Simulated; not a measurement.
# HfOs3F: from a guess to a relaxed structure, part 2 of 2

Where does this trial cell of HfOs3F go when cell and atoms are let free?

DFT PBE, scalar-relativistic, plane waves, PAW. Earlier steps stand in the parts before.

## Step 4: Relaxation on the finer mesh

The end of the coarse run is made exact in the group found at a tolerance of 0.06 Å and reduced to its primitive cell.

The input, input.yaml:

```yaml
crystal:
  lattice:
    - [4.8855725052, 0.0, 0.0]
    - [0.0, 4.8855725052, 0.0]
    - [0.0, 0.0, 4.8855725052]
  atoms:
    - { symbol: Hf, position: [0.5, 0.5, 0.5] }
    - { symbol: Os, position: [0.5, 0.0, 0.5], spin: 1.38 }
    - { symbol: Os, position: [0.5, 0.5, 0.0], spin: 1.38 }
    - { symbol: Os, position: [0.0, 0.5, 0.5], spin: 1.38 }
    - { symbol: F, position: [0.0, 0.0, 0.0], spin: 0.3 }
basis:
  ecutwfc: 420
kpoints:
  mp_grid: { grid: [8, 8, 8] }
hamiltonian:
  xc: pbe
scf:
  occupations: { method: gaussian, width: 0.1 }
output:
  forces: true
  stress: true
  eigenvalues: true
  populations: true
magnetization:
  spin_polarized: true
relax:
  adjacent_minimum: "off"
  f_tol: 0.01
  max_steps: 80
  cell: { stress_tol: 0.05 }
```

The run is started by

```
$ dft run input.yaml --threads 1 --pin off --max-ram 2560MiB --backend cpu --events-out ev --progress --plain --runs-dir out
```

Log (excerpt; [...] marks lines left out):

```text
Warning: RAYON_NUM_THREADS=1 ignored (pool sized by the plan → 1); use --threads N
[...]
Pseudopotentials: kind: paw
Pseudopotential: Hf, paw, valence charge 26, recommended cutoff 420 eV (normal), Hf.paw
Pseudopotential: Os, paw, valence charge 16, recommended cutoff 420 eV (normal), Os.paw
Pseudopotential: F, paw, valence charge 7, recommended cutoff 420 eV (normal), F.paw
Functional definition: PBE
[...]
Crystal: 5 atoms, lattice volume = 116.613 Å³
Basis set: ecut = 420 eV, 2301 PW (Γ), exchange–correlation on 72×72×72 points (8 copies of the dense FFT grid, shifted against one another)
Bands: 52, of which v1, the nominal top of the filled ones, is band 41 counted from 1 (40 counted from 0)
Symmetry: 48 space group operations
Space group: Pm-3m (ITA 221), of the structure as read, at distance tolerance 4.9e-5 Å
[...]
       -0.000000       0.028879       0.000000
        0.000000       0.000000       0.028879
  P = ⅓ Tr σ = 0.0289 GPa (0.289 kbar)
--- Band table (eV; the first three rows and the last of 70) ---
[...]
--- Relaxed structure (1 steps of the walk, 1 accepted, 1 SCFs on fresh bases) ---
  F+E_penalty+E_count = -50667.79398497 eV   max|allowed force component| = 5.888e-29 eV/Å   (the final SCF, on the basis selected at the relaxed cell)
  cell:  # Å, volume = 116.6128 Å³
    - [4.8855725052, 0.0, 0.0]
    - [0.0, 4.8855725052, 0.0]
    - [0.0, 0.0, 4.8855725052]
  atoms:
    - { symbol: Hf, position: [0.5, 0.5, 0.5] }
    - { symbol: Os, position: [0.5, 0.0, 0.5] }
    - { symbol: Os, position: [0.5, 0.5, 0.0] }
    - { symbol: Os, position: [0.0, 0.5, 0.5] }
    - { symbol: F, position: [0.0, 0.0, 0.0] }
--- Löwdin populations: 5 sites ---
  site symbol       q [e]    m [muB]
     0     Hf     26.1556    -0.2635
     1     Os     15.6748     1.7491
     2     Os     15.6748     1.7491
     3     Os     15.6748     1.7491
     4      F      7.5498     0.2593
  spilling = 0.003337 (of n_electrons = 81.000000)
```

Run time: 71 s. Hardware: 1 thread of Arm Neoverse V2, shared host; peak memory 0.62 GiB.

Step by step:

```
step  E - E(step 1) (eV/cell)  largest force component (eV/Å)  pressure (GPa)  volume (Å³)
   1                   0.0000                          0.0000            0.03       116.61
   2                   0.0000                          0.0000            0.03       116.61
```

Step 1 is the start. Step 2 repeats the geometry before it on a plane-wave basis chosen anew for that cell, so its energy need not be comparable with the rows above.

|  | before | after | change |
| --- | --- | --- | --- |
| a (Å) | 4.886 | 4.886 | 0.0 % |
| b (Å) | 4.886 | 4.886 | 0.0 % |
| c (Å) | 4.886 | 4.886 | 0.0 % |
| volume (Å³/atom) | 23.32 | 23.32 | 0.0 % |
| shortest distance (Å) | 2.443 | 2.443 | 0.0 % |
| space group (0.01 Å) | Pm-3m | Pm-3m | same |

The run keeps the 48 symmetry operations of the start, so it could not have lowered the symmetry.

By site:

| atom | moment in the atom's sphere (μB) | Löwdin electrons |
| --- | --- | --- |
| Hf1 | -0.10 | 26.16 |
| Os2 | 1.33 | 15.67 |
| Os3 | 1.33 | 15.67 |
| Os4 | 1.33 | 15.67 |
| F5 | 0.26 | 7.55 |

The Löwdin counts miss 0.27 of the 81 electrons, which the atomic orbitals do not span, so they are no charges.

## Step 5: Variant: dispersion d3bj

Changes to input.yaml since step 4:

```diff
@@ -17,2 +17,3 @@
   xc: pbe
+  dispersion: d3bj
 scf:
@@ -21,11 +22,5 @@
   forces: true
+  eigenvalues: true
   stress: true
-  eigenvalues: true
-  populations: true
 magnetization:
   spin_polarized: true
-relax:
-  adjacent_minimum: "off"
-  f_tol: 0.01
-  max_steps: 80
-  cell: { stress_tol: 0.05 }
```

The run is started by

```
$ dft run input.yaml --threads 1 --pin off --max-ram 2560MiB --backend cpu --events-out ev --progress --plain --runs-dir out
```

Log:

```text
Warning: RAYON_NUM_THREADS=1 ignored (pool sized by the plan → 1); use --threads N
[... 10 set-up lines as earlier in the session ...]
Crystal: 5 atoms, lattice volume = 116.613 Å³
Basis set: ecut = 420 eV, 2301 PW (Γ), exchange–correlation on 72×72×72 points (8 copies of the dense FFT grid, shifted against one another)
Bands: 52, of which v1, the nominal top of the filled ones, is band 41 counted from 1 (40 counted from 0)
[... 2 set-up lines as earlier in the session ...]
Magnetic group: BNS 221.92 (UNI 1594), of the structure as read, at distance tolerance 4.9e-5 Å
k-points: 35 of 512
[... 7 set-up lines as earlier in the session ...]
Starting moments: Σ|m| = 4.44 μB on 4 of 5 sites
[... 2 set-up lines as earlier in the session ...]
SCF iter   1: F=—  HF=-50682.431997 eV  |F-HF|=—  |Δ(HF+E_count)|=         —  Δρ=1.73e-1 (↑1.73e-1 ↓1.69e-1)  dr2=2.60e2  dr2_m=5.46e-1  M=3.731 μB ∫|m|=3.901 μB  β_m=0.30  ethr=3.10e-3  ⟨swp⟩=6.3  Hψ=13604  notcnv=0
Mixer restart at iter 1: flushing history
preconditioner: auto → Kerker (q_TF=auto, 2.568 Å⁻¹)  [metal: Δε(μ)=0.006 eV  Ē_g=10.729 eV  σ=0.100 eV  W_gap=0.04  n_scr=26 (ndim 8)  ℏωp=24.1 eV  f_vac=0.017  D(μ)=6.85/eV (n_scr^D=80)]
spin=Collinear: Kerker preconditioning applied to the charge; magnetization (m = ρ↑ − ρ↓) channel mixes plain (no charge-response kernel on spin).
SCF iter   2: F=—  HF=-50680.353435 eV  |F-HF|=—  |Δ(HF+E_count)|=    2.08e0  Δρ=1.25e-1 (↑5.13e-2 ↓1.25e-1)  dr2=6.99e1  dr2_m=4.77e0  M=5.879 μB ∫|m|=6.089 μB  β_m=0.41  ethr=3.10e-3  ⟨swp⟩=4.1  Hψ=8942  notcnv=0  defer=208
SCF iter   3: F=—  HF=-50667.916501 eV  |F-HF|=—  |Δ(HF+E_count)|=    1.24e1  Δρ=3.52e-2 (↑3.52e-2 ↓3.00e-2)  dr2=1.12e1  dr2_m=1.04e-1  M=5.681 μB ∫|m|=5.967 μB  β_m=0.44  ethr=3.10e-3  ⟨swp⟩=3.8  Hψ=8105  notcnv=0  defer=230
SCF iter   4: F=—  HF=-50667.670579 eV  |F-HF|=—  |Δ(HF+E_count)|=   2.46e-1  Δρ=3.79e-2 (↑2.02e-2 ↓3.79e-2)  dr2=3.26e0  dr2_m=4.71e-1  M=5.494 μB ∫|m|=5.832 μB  β_m=0.72  ethr=3.10e-3  ⟨swp⟩=2.8  Hψ=7579  notcnv=0  defer=232
SCF iter   5: F=—  HF=-50669.665832 eV  |F-HF|=—  |Δ(HF+E_count)|=    2.00e0  Δρ=2.29e-2 (↑1.14e-2 ↓2.29e-2)  dr2=4.08e-1  dr2_m=2.71e-1  M=5.179 μB ∫|m|=5.568 μB  β_m=0.67  ethr=3.10e-3  ⟨swp⟩=2.1  Hψ=6087  notcnv=0  defer=236
SCF iter   6: F=—  HF=-50669.651618 eV  |F-HF|=—  |Δ(HF+E_count)|=   1.42e-2  Δρ=1.20e-2 (↑1.00e-2 ↓1.20e-2)  dr2=1.02e-1  dr2_m=1.10e-1  M=5.182 μB ∫|m|=5.554 μB  β_m=0.74  ethr=5.04e-4  ⟨swp⟩=2.1  Hψ=7395  notcnv=0  defer=246
SCF iter   7: F=—  HF=-50669.631945 eV  |F-HF|=—  |Δ(HF+E_count)|=   1.97e-2  Δρ=2.49e-3 (↑2.49e-3 ↓1.72e-3)  dr2=2.05e-2  dr2_m=1.04e-3  M=5.156 μB ∫|m|=5.519 μB  β_m=0.86  ethr=1.26e-4  ⟨swp⟩=2.0  Hψ=6852  notcnv=0  defer=246
SCF iter   8: F=—  HF=-50669.642129 eV  |F-HF|=—  |Δ(HF+E_count)|=   1.02e-2  Δρ=1.84e-3 (↑8.72e-4 ↓1.84e-3)  dr2=9.45e-3  dr2_m=4.49e-4  M=5.197 μB ∫|m|=5.558 μB  β_m=0.93  ethr=2.53e-5  ⟨swp⟩=1.8  Hψ=4656  notcnv=0  defer=240
SCF iter   9: F=—  HF=-50669.646953 eV  |F-HF|=—  |Δ(HF+E_count)|=   4.82e-3  Δρ=4.12e-4 (↑4.12e-4 ↓3.50e-4)  dr2=1.79e-3  dr2_m=1.49e-5  M=5.216 μB ∫|m|=5.578 μB  β_m=0.96  ethr=1.17e-5  ⟨swp⟩=2.0  Hψ=5289  notcnv=0  defer=240
SCF iter  10: F=—  HF=-50669.646916 eV  |F-HF|=—  |Δ(HF+E_count)|=   3.64e-5  Δρ=6.61e-4 (↑1.35e-4 ↓6.61e-4)  dr2=9.29e-4  dr2_m=9.39e-5  M=5.223 μB ∫|m|=5.585 μB  β_m=0.98  ethr=2.20e-6  ⟨swp⟩=2.1  Hψ=4754  notcnv=0  defer=240
SCF iter  11: F=—  HF=-50669.646931 eV  |F-HF|=—  |Δ(HF+E_count)|=   1.45e-5  Δρ=1.09e-4 (↑1.09e-4 ↓8.17e-5)  dr2=3.72e-5  dr2_m=4.37e-6  M=5.224 μB ∫|m|=5.585 μB  β_m=0.99  ethr=1.15e-6  ⟨swp⟩=2.0  Hψ=5281  notcnv=0  defer=240
SCF iter  12: F=—  HF=-50669.646957 eV  |F-HF|=—  |Δ(HF+E_count)|=   2.65e-5  Δρ=3.50e-5 (↑1.66e-5 ↓3.50e-5)  dr2=3.63e-6  dr2_m=1.93e-7  M=5.222 μB ∫|m|=5.582 μB  β_m=1.00  ethr=4.59e-8  ⟨swp⟩=2.0  Hψ=5372  notcnv=0  defer=240
SCF iter  13: F=—  HF=-50669.646958 eV  |F-HF|=—  |Δ(HF+E_count)|=   3.42e-7  Δρ=1.37e-5 (↑1.37e-5 ↓1.02e-5)  dr2=1.65e-7  dr2_m=1.13e-7  M=5.221 μB ∫|m|=5.581 μB  β_m=1.00  ethr=4.48e-9  ⟨swp⟩=2.0  Hψ=5755  notcnv=0  defer=240
SCF iter  14: F=—  HF=-50669.646958 eV  |F-HF|=—  |Δ(HF+E_count)|=   1.84e-7  Δρ=6.84e-6 (↑3.21e-6 ↓6.84e-6)  dr2=7.29e-8  dr2_m=2.00e-8  M=5.220 μB ∫|m|=5.580 μB  β_m=1.00  ethr=2.04e-10  ⟨swp⟩=2.0  Hψ=5879  notcnv=0  defer=240
SCF iter  15: F=—  HF=-50669.646958 eV  |F-HF|=—  |Δ(HF+E_count)|=   2.33e-8  Δρ=4.14e-6 (↑2.80e-6 ↓4.14e-6)  dr2=2.99e-8  dr2_m=4.83e-9  M=5.220 μB ∫|m|=5.580 μB  β_m=0.86  ethr=9.00e-11  ⟨swp⟩=2.0  Hψ=6248  notcnv=0  defer=240
SCF iter  16: F=-50669.646958 eV  HF=-50669.646958 eV  |F-HF|=3.99e-8  |Δ(HF+E_count)|=   7.57e-9  Δρ=3.72e-6 (↑1.78e-6 ↓3.72e-6)  dr2=4.08e-8  dr2_m=2.64e-9  M=5.220 μB ∫|m|=5.580 μB  ethr=3.69e-11  ⟨swp⟩=9.2  Hψ=15520  notcnv=0
SCF 1 converged in 16 iterations: F = -50669.646958 eV  dr2 = 4.08e-8
SCF converged after 16 iterations
Magnetization: 5.2199 μB (43.1099 up, 37.8901 down)
Absolute magnetization: 5.5895 μB (∫|ρ↑−ρ↓|, with the PAW one-centre terms)
Spin contamination: 0.0713 ħ² per cell (⟨S²⟩ above its minimum at these occupations)
Per-site moments (μB) at R_I (Å): [(-0.10344789219041496, 1.0076493291975), (1.3305862965217135, 1.0076493291975), (1.3305862965217135, 1.0076493291975), (1.330586296521713, 1.0076493291975), (0.25956694615235065, 1.425031347467256)]
Free energy (F): -50669.646958 eV
Harris-Foulkes:  -50669.646958 eV  (|F-HF|=3.99e-8)
Internal energy: -50669.608135 eV  (E = F + TS)
E sigma→0 (E₀):  -50669.627547 eV
Entropy (-TS):   -0.038823 eV (-7.765 meV/atom)
Fermi energy:    10.575525 eV
--- Per-component energies (eV) ---
  E_band       = -1006.029645
  E_kinetic    = 2328.029962
  E_local      = -13453.839133  (includes V_loc(G=0)·N_el)
  E_nonlocal   = -1172.503931
  E_hartree    = 5893.021052
  E_xc         = -1172.328490
  E_vxc        = -1209.339365  (∫ρ·V_xc dr)
  E_paw        = -34168.937043  (= ΣΔE_a)
  E_vpaw       = 715.571614  (= ΣTr[D̂ρ^β])
  E_aug_tail   = 0.001849  (compensation charges beyond the density's cutoff)
  E_ewald      = -8921.199428
  E_disp       = -1.852973  (pairwise vdW)
  E_smearing   = -0.038823  (= −TS)
  E_closure    = 0.000000  (closes the sum)
  Σ components = -50669.646958   (vs F -50669.646958, Δ=0.00e0)
--- Forces (eV/Å), atoms counted from 1 ---
  atom   1  Hf     0.00000000     0.00000000     0.00000000
  atom   2  Os    -0.00000000    -0.00000000     0.00000000
  atom   3  Os     0.00000000    -0.00000000    -0.00000000
  atom   4  Os     0.00000000    -0.00000000    -0.00000000
  atom   5  F     -0.00000000     0.00000000    -0.00000000
  max |Σ_I F_I| component: 2.50e-28 eV/Å
--- Stress (GPa, compression-positive) ---
       -2.720456       0.000000       0.000000
       -0.000000      -2.720456       0.000000
        0.000000       0.000000      -2.720456
  P = ⅓ Tr σ = -2.7205 GPa (-27.205 kbar)
--- Band table (eV; the first three rows and the last of 70) ---
  k-point 0 ↑: bands = ["-75.1057", "-75.1025", "-75.1025", "-49.8897", "-34.7373", "-34.7373", "-34.7373", "-34.7136", "-34.7136", "-34.7136", "-34.6610", "-34.6610", "-34.6610", "-18.7035", "-18.7035", "-18.7035", "-9.6748", "0.1735", "0.1735", "0.1735", "0.1794", "0.1794", "0.1794", "0.1915", "4.7146", "6.4600", "6.4600", "6.4600", "6.6123", "6.6123", "8.0769", "8.5249", "8.5249", "8.6979", "8.6979", "8.6979", "9.5235", "9.5235", "9.5235", "10.6380", "10.6380", "10.6380", "10.7997", "12.5342", "12.5342", "13.7705", "13.7705", "13.7705", "17.5492", "17.5492", "17.5492", "18.8082"]
  k-point 1 ↑: bands = ["-75.1055", "-75.1026", "-75.1025", "-49.8905", "-34.7360", "-34.7360", "-34.7339", "-34.7138", "-34.7138", "-34.7136", "-34.6619", "-34.6619", "-34.6568", "-18.7351", "-18.7043", "-18.7043", "-9.6745", "0.1667", "0.1725", "0.1725", "0.1783", "0.1783", "0.1793", "0.1914", "4.8266", "6.4730", "6.5599", "6.5599", "6.6261", "6.8023", "8.0609", "8.4354", "8.5932", "8.6604", "8.6604", "8.8906", "9.4990", "9.5734", "9.5734", "10.4352", "10.4352", "10.6381", "10.7294", "11.9567", "12.4873", "13.9317", "13.9317", "14.1683", "17.2106", "17.2106", "17.5357", "18.5563"]
  k-point 2 ↑: bands = ["-75.1052", "-75.1028", "-75.1025", "-49.8924", "-34.7329", "-34.7329", "-34.7273", "-34.7146", "-34.7146", "-34.7136", "-34.6642", "-34.6642", "-34.6454", "-18.8111", "-18.7062", "-18.7062", "-9.6736", "0.1516", "0.1686", "0.1686", "0.1769", "0.1769", "0.1789", "0.1911", "5.0641", "6.5051", "6.6585", "6.8350", "6.8350", "7.3469", "7.9715", "8.5809", "8.5950", "8.5950", "8.7925", "9.1255", "9.4394", "9.6776", "9.6776", "9.9375", "9.9375", "10.5168", "10.6384", "11.0453", "12.3823", "14.3245", "14.3245", "14.4122", "16.5897", "16.5897", "17.5046", "18.0992"]
  k-point 34 ↓: bands = ["-74.3293", "-74.3293", "-74.3293", "-49.9678", "-33.9338", "-33.9270", "-33.9270", "-33.5881", "-33.5881", "-33.5881", "-33.5469", "-33.5469", "-33.5469", "-19.0278", "-19.0278", "-19.0278", "-9.2056", "0.1172", "0.1172", "0.1172", "0.1529", "0.1529", "0.1529", "0.1804", "8.1979", "8.1979", "8.1979", "8.8095", "8.8095", "8.8095", "9.6939", "9.6939", "9.6939", "9.9718", "10.3628", "10.6928", "10.6928", "10.6928", "11.2238", "11.2238", "11.2238", "11.6237", "11.6237", "11.6237", "11.7368", "11.7368", "13.0115", "13.0115", "13.1685", "13.1686", "13.1686", "16.8486"]
```

Run time: 40 s. Hardware: 1 thread of Arm Neoverse V2, shared host; peak memory 0.61 GiB.

| run | ending | energy change | pressure (GPa) | gap (eV) | abs. moment (μB) | force (eV/Å) | cycles | time |
| --- | --- | --- | --- | --- | --- | --- | --- | --- |
| step 4 | converged | 0 | 0.0 | 0.00 | 5.59 | 0.00 | - | 71 s |
| variant | converged | -370.6 meV/atom (offset of the dispersion model) | -2.7 | 0.00 | 5.59 | 0.00 | 16 | 40 s |

Changing the dispersion term moves the energy by -370.6 meV/atom, and the pressure goes from 0.0 to -2.7 GPa. The dispersion term adds attraction between atoms and pulls the pressure down.

## Step 6: Summary of results

The summary covers parts 1 to 2. Changes of volume or cell count from the first structure of part 1.

```
                                                              quantity                                                                      value
                                symmetry at the end (tolerance 0.05 Å)                                                space group Pm-3m (No. 221)
                                                     conventional cell  a = 4.886 Å, b = 4.886 Å, c = 4.886 Å, α = 90.00°, β = 90.00°, γ = 90.00°
                                                                volume                                                              23.32 Å³/atom
energy over the elements (uncorrected; H, N, O, F and Cl as molecules)                                                              +2.56 eV/atom
                                                       gap on the mesh                                                               none (metal)
                                                          total moment                                                               5.22 μB/cell
```

The space group Pm-3m (No. 221) is kept, and the volume per atom grows by 50.7 % from the first guess. With a positive formation energy it can't be a ground state. No finished test with a distortion of lower symmetry is shown, so the end may be a saddle point. Spin-orbit coupling is left out for Hf, Os. Other magnetic orders were not searched.
